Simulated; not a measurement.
# Molecular dynamics of Zr8BN8

Input:

```yaml
accuracy: low
crystal:
  lattice:
    - [-3.209022, -5.558188, 0.0]
    - [4.813532, -2.779094, 0.0]
    - [0.0, 0.0, 5.516919]
  atoms:
    - { symbol: Zr, position: [0.50091249, 0.66555722, 0.73726942] }
    - { symbol: Zr, position: [0.51615445, 0.34270123, 0.22818346] }
    - { symbol: "N", position: [0.74934853, 0.50962549, -0.02004576] }
    - { symbol: "N", position: [0.7493229, 0.49675464, 0.4892369] }
    - { symbol: Zr, position: [0.24935173, 0.16154459, 0.81427823] }
    - { symbol: Zr, position: [0.24933016, 0.80924784, 0.23395512] }
    - { symbol: "N", position: [0.50987046, -0.01043825, 0.00450885] }
    - { symbol: "N", position: [0.45663921, 0.02826373, 0.50540373] }
    - { symbol: Zr, position: [-0.002218, 0.66556388, 0.73724493] }
    - { symbol: Zr, position: [-0.01747498, 0.34268488, 0.22818584] }
    - { symbol: "N", position: [0.24932339, 0.50280377, 0.00021963] }
    - { symbol: "N", position: [0.24935852, 0.44380884, 0.50254812] }
    - { symbol: Zr, position: [0.74933546, 0.16398076, 0.73879186] }
    - { symbol: Zr, position: [0.74933007, 0.8391094, 0.24719396] }
    - { symbol: "N", position: [-0.0112149, -0.01043736, 0.00451138] }
    - { symbol: "N", position: [0.04208323, 0.02827977, 0.50542041] }
    - { symbol: B, position: [0.24935929, 0.16829028, 0.43586274] }
basis:
  ecutwfc: 500.0
kpoints:
  mp_grid: { grid: [2, 3, 3] }
hamiltonian:
  xc: r2scan
  dispersion: d3bj
  pseudopotentials: { kind: paw, paw: { folder: soft_1 } }
scf:
  occupations: { method: fermi_dirac, width: 0.15 }
  lower_state_search: "off"
md:
  timestep: 1
  n_steps: 160
  ensemble: nve
  temperature: 1200.0
  initial_velocities: maxwell_boltzmann
  seed: 10348
```

Command:

```bash
$ dft run input.yaml --threads 4 --pin off --max-ram 10240MiB --backend cpu --events-out ev --progress --plain --runs-dir out
```

It starts from a relaxed structure.

Output, in part (step lines):

```
md step     0: t =     0.00 fs  T =  1200.0 K  F+E_penalty+E_count = -36824.41636521 eV  E_kin = 2.481792 eV  conserved = -36821.93457323 eV  (11 SCF iters)
md step     1: t =     1.00 fs  T =  1192.3 K  F+E_penalty+E_count = -36824.40052127 eV  E_kin = 2.465968 eV  conserved = -36821.93455343 eV  (8 SCF iters)
md step     2: t =     2.00 fs  T =  1169.7 K  F+E_penalty+E_count = -36824.35355771 eV  E_kin = 2.419117 eV  conserved = -36821.93444062 eV  (8 SCF iters)
md step     3: t =     3.00 fs  T =  1133.0 K  F+E_penalty+E_count = -36824.27739618 eV  E_kin = 2.343158 eV  conserved = -36821.93423773 eV  (8 SCF iters)
md step     4: t =     4.00 fs  T =  1083.8 K  F+E_penalty+E_count = -36824.17539203 eV  E_kin = 2.241438 eV  conserved = -36821.93395356 eV  (8 SCF iters)
md step     5: t =     5.00 fs  T =  1024.4 K  F+E_penalty+E_count = -36824.05218709 eV  E_kin = 2.118583 eV  conserved = -36821.93360414 eV  (4 SCF iters)
md step     6: t =     6.00 fs  T =   957.5 K  F+E_penalty+E_count = -36823.91345860 eV  E_kin = 1.980249 eV  conserved = -36821.93320995 eV  (3 SCF iters)
md step     7: t =     7.00 fs  T =   886.2 K  F+E_penalty+E_count = -36823.76557511 eV  E_kin = 1.832776 eV  conserved = -36821.93279878 eV  (3 SCF iters)
[... lines left out ...]
md step   160: t =   160.00 fs  T =   594.3 K  F+E_penalty+E_count = -36823.16184198 eV  E_kin = 1.229099 eV  conserved = -36821.93274293 eV  (8 SCF iters)
```

The steps, from the saved trajectory:

```
time (fs)  T (K)  potential energy less start (eV)  conserved less start (meV/atom)
        0   1200                             0.000                             0.00
        5   1024                             0.364                             0.06
       10    677                             1.085                             0.16
       15    463                             1.527                             0.17
       20    434                             1.586                             0.14
       25    480                             1.491                             0.11
       30    517                             1.414                             0.11
       35    523                             1.402                             0.09
       40    455                             1.543                             0.10
       45    345                             1.771                             0.15
       50    342                             1.778                             0.16
       55    468                             1.516                             0.11
       60    585                             1.273                             0.10
       65    654                             1.131                             0.12
       70    742                             0.949                             0.10
       75    811                             0.805                             0.10
       80    825                             0.778                             0.09
       85    754                             0.924                             0.09
       90    621                             1.199                             0.12
       95    512                             1.426                             0.14
      100    489                             1.473                             0.15
      105    567                             1.311                             0.13
      110    691                             1.055                             0.08
      115    727                             0.979                             0.06
      120    617                             1.207                             0.10
      125    484                             1.483                             0.15
      130    465                             1.522                             0.14
      135    536                             1.374                             0.09
      140    563                             1.320                             0.09
      145    539                             1.370                             0.14
      150    594                             1.255                             0.12
      155    656                             1.126                             0.07
      160    594                             1.255                             0.11
```

The run went to its last step. The conserved energy stayed within 0.19 meV per atom of its start (net change 0.11 meV per atom), so the integration is sound. Over the second half the temperature averaged 0.50 of the 1200 K drawn at the start: a run that starts near a minimum puts about half its kinetic energy into the potential. A run of 0.16 ps of so small a system gives no equilibrium averages. Limits of this set-up: coarse k mesh, odd electron count without spin, a small cell, in which the defect meets its images, low accuracy level.

Mean squared displacements from the first frame to the last, about the centre of mass: Zr 0.01 Å², N 0.01 Å², B 0.01 Å².

Last frame:

```xyz
17
Lattice="-3.2090 -5.5582 0.0000 4.8135 -2.7791 0.0000 0.0000 0.0000 5.5169" Properties=species:S:1:pos:R:3
Zr 1.649 -4.540 4.118
Zr -0.036 -3.853 1.288
N 0.051 -5.605 -0.100
N 0.210 -5.600 2.702
Zr -0.063 -1.849 4.470
Zr 3.014 -3.697 1.367
N -1.728 -2.932 -0.030
N -1.407 -2.656 2.769
Zr 3.194 -1.829 4.042
Zr 1.759 -0.937 1.279
N 1.708 -2.821 0.000
N 1.334 -2.656 2.823
Zr -1.554 -4.445 4.004
Zr 1.630 -6.527 1.330
N -0.111 0.050 0.000
N -0.023 -0.321 2.750
B -0.036 -1.861 2.311
```

Run time: 14 min on 4 threads of Arm Neoverse V2, with other jobs on the host, peak memory 1.1 GiB.
